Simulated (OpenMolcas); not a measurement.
**Pa³⁺ among point charges: CASSCF and CASPT2 levels and susceptibility**

How does a field of 2 point charges split the states of Pa³⁺, and what χT follows?

Method: state-averaged CASSCF and CASPT2, spin-orbit coupling by RASSI with atomic mean-field integrals. Code: OpenMolcas 26.06.

### Step 1. The atom as given

```
Species                           : Pa³⁺ (protactinium, Z = 91, 88 electrons)
Basis                             : ANO-RCC-VDZP [8s7p5d3f1g], 84 functions
Scalar Hamiltonian                : DKH2, point nucleus
Inactive shells                   : 1s 2s 2p 3s 3p 3d 4s 4p 4d 4f 5s 5p 5d 6s 6p
Active space                      : 2 electrons in 7 orbitals (5f)
Some configurations of this space : 5f²
Orbitals                          : optimised for the highest spin of each parity, averaged over all roots
```

The outer shells:

5f2
```
5f [↑ ][↑ ][  ][  ][  ][  ][  ]
```

The ion sits among 2 point charges of -1.5 e arranged as a linear pair (D∞h), 2.2 Å from the ion.

Each step is its own input file, run in one work folder so that later steps find the files of earlier ones. Labels, J, g values, rates, χT and fits are worked out afterwards by a script from the matrices that RASSI stores. The input lists half of the charges; inversion (Group=XYZ) makes the rest.

### Step 2. One- and two-electron integrals

Input file a.inp:

```
&GATEWAY
Coord
1

Pa 0.0 0.0 0.0
Basis=ANO-RCC-VDZP
Group=XYZ
NoMove
AngMom=0.0 0.0 0.0
AMFI
XField
1 Angstrom 0
0.000000 0.000000 2.200000 -1.500000
&SEWARD
```

The run is started by

```
> OMP_NUM_THREADS=1 MOLCAS_MEM=2252 MOLCAS_PROJECT=a pymolcas a.inp > a.log
```

Output:

```text
Basis set label: PA.ANO-RCC...8S7P5D3F1G.

      Electronic valence basis set:
      ------------------
      Associated Effective Charge  91.000000 au
      Associated Actual Charge     91.000000 au
      Nuclear Model: Point charge

      Shell  nPrim  nBasis  Cartesian Spherical Contaminant
         s      27       8        X
         p      24       7        X
         d      18       5                 X
         f      14       3                 X
         g       6       1                 X
                  Relativistic Douglas-Kroll-Hess integrals:
                    - DKH order of Hamiltonian: 2
                    - DKH order of Properties : 0
                  Atomic mean-field integrals
```

### Step 3. Reference wave functions, triplets of even parity, 21 roots

Input file a.inp:

```
&RASSCF
FileOrb=start.orb
Symmetry=1
Spin=3
nActEl=2 0 0
Inactive=21 22
Ras2=0 7
CIRoot=21 21 1
SDav=21
CIMx=300
Iter=120 100
PrWF=0.3
OrbListing=Nothing
MaxOrb=0
>>> COPY $Project.JobIph JOB001
```

start.orb holds the contracted functions of the basis, ordered by shell, or the orbitals of the step before.

Output, cut to the lines that bear on the results:

```text
[...]
      Number of active orbitals                  7
[...]
      Spin quantum number                      1.0
[...]
      Active orbitals                            0   7
[...]
      Number of CSFs                            21
      Number of root(s) required                21
[...]
      Convergence after 11 iterations
[...]
      Natural orbitals and occupation numbers for root  1
      sym 2:   0.500000   0.500000  -0.000000  -0.000000   0.500000  -0.000000   0.500000
      Natural orbitals and occupation numbers for root  2
      sym 2:   0.500000   0.500000  -0.000000  -0.000000   0.500000  -0.000000   0.500000
      Natural orbitals and occupation numbers for root  3
      sym 2:   0.505666   0.483283   0.011051  -0.000000   0.483283   0.011051   0.505666
::    RASSCF root number  1 Total energy: -27178.71369838
::    RASSCF root number  2 Total energy: -27178.71369838
::    RASSCF root number  3 Total energy: -27178.69950978
[...]
::    RASSCF root number 18 Total energy: -27178.65446415
::    RASSCF root number 19 Total energy: -27178.61913739
::    RASSCF root number 20 Total energy: -27178.57710324
::    RASSCF root number 21 Total energy: -27178.57710324
```

### Step 4. CASSCF: singlets of even parity, 28 roots

Input file a.inp:

```
&RASSCF
FileOrb=start.orb
Symmetry=1
Spin=1
nActEl=2 0 0
Inactive=21 22
Ras2=0 7
CIRoot=28 28 1
SDav=28
CIMx=300
Iter=120 100
PrWF=0.3
OrbListing=Nothing
MaxOrb=0
CIOnly
>>> COPY $Project.JobIph JOB002
```

Output, cut to the lines that bear on the results:

```text
[...]
      Number of active orbitals                  7
[...]
      Spin quantum number                      0.0
[...]
      Active orbitals                            0   7
[...]
      Number of CSFs                            28
      Number of root(s) required                28
[...]
      Natural orbitals and occupation numbers for root  1
      sym 2:   0.516507   0.469930   0.000270   0.026586   0.469930   0.000270   0.516507
      Natural orbitals and occupation numbers for root  2
      sym 2:   0.283926   0.432148   0.283926  -0.000000   0.432148   0.283926   0.283926
      Natural orbitals and occupation numbers for root  3
      sym 2:   0.283926   0.432148   0.283926   0.000000   0.432148   0.283926   0.283926
::    RASSCF root number  1 Total energy: -27178.67887873
::    RASSCF root number  2 Total energy: -27178.67810098
::    RASSCF root number  3 Total energy: -27178.67810098
[...]
::    RASSCF root number 25 Total energy: -27178.56744978
::    RASSCF root number 26 Total energy: -27178.56744978
::    RASSCF root number 27 Total energy: -27178.56306529
::    RASSCF root number 28 Total energy: -27178.47820596
```

CIOnly: the orbitals of an earlier block are kept, and only the CI is solved.

### Step 5. State interaction with spin-orbit coupling

Input file a.inp:

```
&RASSI
NrOfJobIphs=2 21 27
1 2 3 4 5 6 7 8 9 10 11 12 13 14 15 16 17 18 19 20 21
1 2 3 4 5 6 7 8 9 10 11 12 13 14 15 16 17 18 19 20 21 22 23 24 25 26 27
IphNames
JOB001
JOB002
EJob
SpinOrbit
DIPRint=1.0
SOCoupling=1000.0
Subsets=2
Property=9
'ANGMOM' 1 'ANGMOM' 2 'ANGMOM' 3 'MLTPL  1' 1 'MLTPL  1' 2 'MLTPL  1' 3
'AMFI' 1 'AMFI' 2 'AMFI' 3
SOProperty=3
'ANGMOM' 1 'ANGMOM' 2 'ANGMOM' 3
```

Output:

```text
SPIN-FREE ENERGIES:
  (Shifted by EMIN (a.u.) =     -27178.7136983830)

 SF State       Relative EMIN(au)   Rel lowest level(eV)    D:o, cm**(-1)      L_eff

     1             0.0000000000        0.0000000000              0.0000         5.0
     2             0.0000000000        0.0000000000              0.0000         5.0
     3             0.0141886068        0.3860916594           3114.0392         3.8
     4             0.0179570908        0.4886373329           3941.1259         4.0
     5             0.0179570908        0.4886373329           3941.1259         4.0
     6             0.0186376999        0.5071576505           4090.5023         5.0
     7             0.0186376999        0.5071576505           4090.5023         5.0
     8             0.0265050692        0.7212396759           5817.1903         4.4
     9             0.0265050692        0.7212396759           5817.1903         4.4
    10             0.0313064850        0.8518928555           6870.9793         4.9
    11             0.0313064850        0.8518928555           6870.9793         4.9
    22             0.0348196485        0.9474909051           7642.0295         3.7
    23             0.0355974061        0.9686547673           7812.7276         4.0
    24             0.0355974061        0.9686547673           7812.7276         4.0
    25             0.0381118938        1.0370774628           8364.5938         3.7
    26             0.0381118938        1.0370774628           8364.5938         3.7
    27             0.0458571876        1.2478376433          10064.4893         4.0
    28             0.0458571876        1.2478376433          10064.4893         4.0
    12             0.0496847699        1.3519914640          10904.5466         3.1
    13             0.0496847699        1.3519914640          10904.5466         3.1
    29             0.0499125798        1.3581904883          10954.5451         4.0
    30             0.0499125798        1.3581904883          10954.5451         4.0
    14             0.0507145382        1.3800128874          11130.5546         4.0
    15             0.0552092020        1.5023189201          12117.0193         4.1
    16             0.0552092020        1.5023189201          12117.0193         4.1
    17             0.0592342303        1.6118455210          13000.4109         3.8
    18             0.0592342303        1.6118455210          13000.4109         3.8
    31             0.0593899963        1.6160841298          13034.5976         6.0
    32             0.0593899963        1.6160841298          13034.5976         6.0
    33             0.0777217000        2.1149151975          17057.9414         6.0
    34             0.0777217000        2.1149151975          17057.9414         6.0
    35             0.0890475817        2.4231081389          19543.6852         2.8
    36             0.0940049676        2.5580054822          20631.7056         2.7
    37             0.0940049676        2.5580054822          20631.7056         2.7
    19             0.0945609889        2.5731355926          20753.7382         1.9
    38             0.0967336198        2.6322558913          21230.5755         6.0
    39             0.0967336198        2.6322558913          21230.5755         6.0
    40             0.1063038871        2.8926761314          23331.0064         2.2
    41             0.1063038871        2.8926761314          23331.0064         2.2
    42             0.1153350894        3.1384276646          25313.1262         6.0
Eigenvalues of complex Hamiltonian:
   -----------------------------------
  (Shifted by EMIN (a.u.) =     -27178.7136983830)

 SO State       Relative EMIN(au)   Rel lowest level(eV)    D:o, cm**(-1)     J-value

     1            -0.0226725923        0.0000000000              0.0000         1.7
     2            -0.0226725923        0.0000000000              0.0000         1.7
     3            -0.0077206972        0.4068617933           3281.5617         3.2
     4            -0.0045379742        0.4934680989           3980.0886         2.9
     5            -0.0045379742        0.4934680989           3980.0886         2.9
     6            -0.0039950547        0.5082416890           4099.2457         3.3
     7            -0.0039950547        0.5082416888           4099.2457         3.3
     8            -0.0019769747        0.5631564444           4542.1630         1.9
     9            -0.0019769747        0.5631564444           4542.1630         1.9
    10             0.0022067876        0.6770024155           5460.3927         3.3
    11             0.0022067876        0.6770024153           5460.3927         3.3
    12             0.0144507114        1.0101765544           8147.6234         3.9
    13             0.0144507113        1.0101765538           8147.6234         3.9
    14             0.0147312847        1.0178113429           8209.2021         4.0
    15             0.0154504603        1.0373811102           8367.0429         3.3
    16             0.0154504603        1.0373811102           8367.0429         3.3
    17             0.0160587294        1.0539329547           8500.5426         2.0
    18             0.0160587294        1.0539329547           8500.5426         2.0
    19             0.0180049376        1.1068919785           8927.6859         3.8
    20             0.0180049376        1.1068919782           8927.6859         3.8
    21             0.0230180933        1.2433068947          10027.9464         3.7
    22             0.0230180933        1.2433068948          10027.9464         3.7
    23             0.0230679964        1.2446648252          10038.8988         4.2
    24             0.0281221772        1.3821960932          11148.1633         4.3
    25             0.0281221772        1.3821960929          11148.1633         4.3
    26             0.0295311834        1.4205371046          11457.4044         3.0
    27             0.0304297280        1.4449877483          11654.6122         2.0
    28             0.0304297280        1.4449877480          11654.6122         2.0
    29             0.0310771893        1.4626060669          11796.7135         1.7
    30             0.0310771893        1.4626060668          11796.7135         1.7
    31             0.0335038353        1.5286384706          12329.3007         3.6
    32             0.0335038353        1.5286384706          12329.3007         3.6
    33             0.0335052585        1.5286771967          12329.6131         2.8
    34             0.0335052585        1.5286771967          12329.6131         2.8
    35             0.0352643110        1.5765434536          12715.6805         4.1
    36             0.0352643110        1.5765434536          12715.6805         4.1
    37             0.0372712700        1.6311555898          13156.1571         3.8
    38             0.0372712700        1.6311555898          13156.1571         3.8
    39             0.0449069895        1.8389341020          14832.0038         4.3
    40             0.0461511360        1.8727890527          15105.0624         4.5
    41             0.0461511360        1.8727890527          15105.0624         4.5
Weights of the five most important spin-orbit-free states for each spin-orbit state.

 SO State  Total energy (au)           Spin-free states, spin, and weights
 -------------------------------------------------------------------------------------------------------
    1        -0.022673       1 1.0  0.4477    2 1.0  0.4477   23 0.0  0.0488    7 1.0  0.0415    6 1.0  0.0102
    2        -0.022673       2 1.0  0.4477    1 1.0  0.4477   24 0.0  0.0488    6 1.0  0.0415    7 1.0  0.0102
    3        -0.007721       3 1.0  0.5166    4 1.0  0.1696    5 1.0  0.1696   22 0.0  0.1318   35 0.0  0.0034
    4        -0.004538       6 1.0  0.3868    7 1.0  0.3868   10 1.0  0.0795   11 1.0  0.0690   30 0.0  0.0419
    5        -0.004538       7 1.0  0.3868    6 1.0  0.3868   11 1.0  0.0795   10 1.0  0.0690   29 0.0  0.0419
    6        -0.003995       5 1.0  0.2998    4 1.0  0.2015    3 1.0  0.1624    9 1.0  0.0987    8 1.0  0.0987
    7        -0.003995       4 1.0  0.2998    5 1.0  0.2015    3 1.0  0.1624    8 1.0  0.0987    9 1.0  0.0987
    8        -0.001977       2 1.0  0.9486    6 1.0  0.0254    7 1.0  0.0254    1 1.0  0.0002   33 0.0  0.0002
    9        -0.001977       1 1.0  0.9486    6 1.0  0.0254    7 1.0  0.0254    2 1.0  0.0002   34 0.0  0.0002
   10         0.002207       8 1.0  0.3895   11 1.0  0.1856   10 1.0  0.1856   28 0.0  0.0804    5 1.0  0.0454
   11         0.002207       9 1.0  0.3895   10 1.0  0.1856   11 1.0  0.1856   27 0.0  0.0804    5 1.0  0.0454
   12         0.014451       3 1.0  0.7266    8 1.0  0.0970    9 1.0  0.0970   25 0.0  0.0419   26 0.0  0.0248
```

Time for these steps: 8.4 s (1 thread of Arm Neoverse V2, shared host).

States without spin-orbit coupling:

```
 state  degeneracy  E (cm-1)  free-ion L (%)
    3H           2         0         H (100)
3Sigma           1      3114          F (56)
   3Pi           2      3941          F (52)
3Gamma           2      4091         H (100)
3Delta           2      5817          H (64)
  3Phi           2      6871          H (94)
1Sigma           1      7642          G (74)
1Gamma           2      7813         G (100)
   1Pi           2      8365          G (78)
1Delta           2     10064          G (91)
  3Phi           2     10905          F (94)
  1Phi           2     10955          G (99)
3Sigma           1     11131          H (56)
   3Pi           2     12117          H (53)
3Delta           2     13000          F (64)
    1I           2     13035         I (100)
    1H           2     17058         I (100)
1Sigma           1     19544          D (74)
   1Pi           2     20632          D (79)
3Sigma           1     20754          P (75)
1Gamma           2     21231         I (100)
1Delta           2     23331          D (93)
  1Phi           2     25313          I (99)
1Delta           2     29056          I (96)
```

With spin-orbit coupling:

| E (cm-1) | Degeneracy | 2S+1 | J | abs mJ (%) | g |
| --- | --- | --- | --- | --- | --- |
| 0.0 | 2 | 3 | 4.04 | 4 (100) | 0.00 0.00 6.21 |
| 3282 | 1 | 3 | 3.20 | 0 (100) |  |
| 3980 | 2 | 3 | 4.04 | 3 (100) | 0.00 0.00 4.47 |
| 4099 | 2 | 3 | 3.39 | 1 (100) | 0.00 0.00 1.95 |
| 4542 | 2 | 3 | 5.04 | 5 (100) | 0.00 0.00 10.10 |
| 5460 | 2 | 3 | 3.77 | 2 (100) | 0.00 0.00 3.47 |
| 8148 | 2 | 3 | 4.00 | 1 (100) | 0.00 0.00 3.07 |
| 8209 | 1 | 3 | 3.98 | 0 (100) |  |
| 8367 | 2 | 3 | 5.00 | 4 (100) | 0.00 0.00 8.18 |
| 8501 | 2 | 3 | 6.00 | 6 (100) | 0.00 0.00 13.93 |
| 8928 | 2 | 3 | 4.25 | 2 (100) | 0.00 0.00 5.12 |
| 10028 | 2 | 3 | 4.67 | 3 (100) | 0.00 0.00 6.94 |
| 10039 | 1 | 3 | 4.21 | 0 (100) |  |
| 11148 | 2 | 3 | 4.38 | 1 (100) | 0.00 0.00 0.97 |
| 11457 | 1 | 3 | 3.02 | 0 (100) |  |
| 11655 | 2 | 3 | 2.71 | 2 (100) | 0.00 0.00 2.63 |
| 11797 | 2 | 1 | 4.04 | 4 (100) | 0.00 0.00 8.38 |
| 12329 | 2 | 3 | 5.96 | 5 (100) | 0.00 0.00 11.83 |
| 12330 | 2 | 3 | 2.93 | 1 (100) | 0.00 0.00 1.78 |
| 12716 | 2 | 3 | 4.48 | 2 (100) | 0.00 0.00 3.22 |
| 13156 | 2 | 3 | 4.72 | 3 (100) | 0.00 0.00 6.42 |
| 14832 | 1 | 1 | 4.27 | 0 (100) |  |
| 15105 | 2 | 3 | 5.88 | 4 (100) | 0.00 0.00 9.57 |
| 15169 | 2 | 3 | 3.30 | 3 (100) | 0.00 0.00 6.14 |

The table of states holds 24 of 27 computed; the rest, higher up, is left out. Principal g values are given for doublets only; a zero marks a field direction without first-order Zeeman splitting.

Powder χT (cm³ K/mol): 1.21 at 2 K, 1.21 at 5 K, 1.21 at 10 K, 1.21 at 20 K, 1.22 at 50 K, 1.23 at 100 K, 1.24 at 150 K, 1.25 at 200 K, 1.26 at 250 K, 1.27 at 300 K.

### Step 6. CASPT2: IPEA 0.25, imaginary shift 0.1 (closed shells correlated: 6s 6p)

Input file a.inp:

```
>>> COPY JOB001 $Project.JobIph
&CASPT2
Multistate=21 1 2 3 4 5 6 7 8 9 10 11 12 13 14 15 16 17 18 19 20 21
NoMult
Frozen=20 19
IPEA=0.25
Imaginary=0.1
MaxIter=60
WThr=0.0 0.3 0.05
PrWF=0.5
NoMix
>>> COPY JOB002 $Project.JobIph
&CASPT2
Multistate=27 1 2 3 4 5 6 7 8 9 10 11 12 13 14 15 16 17 18 19 20 21 22
23 24 25 26 27
NoMult
Frozen=20 19
IPEA=0.25
Imaginary=0.1
MaxIter=60
WThr=0.0 0.3 0.05
PrWF=0.5
NoMix
```

Output, cut to the lines that bear on the results:

```text
[...]
      Active orbitals                            0   7
[...]
      E2 (Variational):          -0.1982323859
      Total energy:          -27178.9119307689
[...]
::    CASPT2 Root  1     Total energy: -27178.91193077
::    CASPT2 Root  2     Total energy: -27178.91193077
[...]
::    CASPT2 Root 24     Total energy: -27178.78884844
::    CASPT2 Root 25     Total energy: -27178.77009701
::    CASPT2 Root 26     Total energy: -27178.77009691
::    CASPT2 Root 27     Total energy: -27178.76668476
```

This run took 11 s in all on 1 thread of Arm Neoverse V2, shared host.

SS-CASPT2: lowest energy less the reference's lowest, -0.1982 hartree; reference weights 0.909 to 0.939.

States without spin-orbit coupling:

```
 state  degeneracy  E (cm-1)  free-ion L (%)
    3H           2         0         H (100)
3Sigma           1      2136          F (56)
   3Pi           2      2958          F (52)
3Gamma           2      4414         H (100)
3Delta           2      5479          H (64)
1Sigma           1      5869          G (74)
   1Pi           2      6688          G (78)
  3Phi           2      7650          H (94)
1Gamma           2      7731         G (100)
1Delta           2      8932          G (91)
    1I           2     10593         I (100)
  1Phi           2     10726          G (99)
3Sigma           1     10817          H (56)
  3Phi           2     10954          F (94)
   3Pi           2     12136          H (53)
3Delta           2     13342          F (64)
    1H           2     14218         I (100)
1Sigma           1     15906          D (74)
3Sigma           1     17405          P (75)
   1Pi           2     17639          D (79)
1Gamma           2     18514         I (100)
1Delta           2     19506          D (93)
  1Phi           2     22967          I (99)
   3Pi           2     26733          P (90)
```

With spin-orbit coupling:

```tsv
E (cm-1)	Degeneracy	2S+1	J	abs mJ (%)	g
0	2	3	4.05	4 (100)	0.00 0.00 6.20
2170	1	3	3.18	0 (100)	
3140	2	3	3.38	1 (100)	0.00 0.00 2.02
4310	2	3	4.04	3 (100)	0.00 0.00 4.46
4540	2	3	5.04	5 (100)	0.00 0.00 10.09
5300	2	3	3.75	2 (100)	0.00 0.00 3.82
7210	2	3	4.00	1 (100)	0.00 0.00 3.21
7210	1	3	3.98	0 (100)	
8220	2	3	4.26	2 (100)	0.00 0.00 5.15
8360	2	3	6.00	6 (100)	0.00 0.00 13.87
8720	2	3	5.01	4 (100)	0.00 0.00 8.14
8860	1	3	4.18	0 (100)	
10060	2	3	4.63	3 (100)	0.00 0.00 7.22
10470	2	3	4.34	1 (100)	0.00 0.00 0.74
10910	1	3	3.05	0 (100)	
11450	2	3	2.61	2 (100)	0.00 0.00 2.57
11780	2	1	4.02	4 (100)	0.00 0.00 8.35
12040	2	3	3.01	1 (100)	0.00 0.00 1.91
12450	2	3	5.96	5 (100)	0.00 0.00 11.77
12780	2	3	4.52	2 (100)	0.00 0.00 2.93
13290	2	3	4.71	3 (100)	0.00 0.00 6.17
13390	1	1	4.24	0 (100)	
14030	2	1	4.34	1 (100)	0.00 0.00 2.13
15220	2	3	3.34	3 (100)	0.00 0.00 6.14
```

Powder χT (cm³ K/mol): 1.20 at 2 K, 1.20 at 5 K, 1.21 at 10 K, 1.21 at 20 K, 1.21 at 50 K, 1.23 at 100 K, 1.24 at 150 K, 1.25 at 200 K, 1.26 at 250 K, 1.27 at 300 K.

### Step 7. The methods side by side

A. CASSCF
B. SS-CASPT2, IPEA 0.25, imaginary shift 0.1 (closed shells correlated: 6s 6p)

```
method  ground state  first state of that spin (cm-1)  first gap with spin-orbit (cm-1)  χT at 300 K
     A            3H                      3Sigma 3114                            3281.6         1.27
     B            3H                      3Sigma 2136                            2172.9         1.27
```

[end of part 1 of 2]
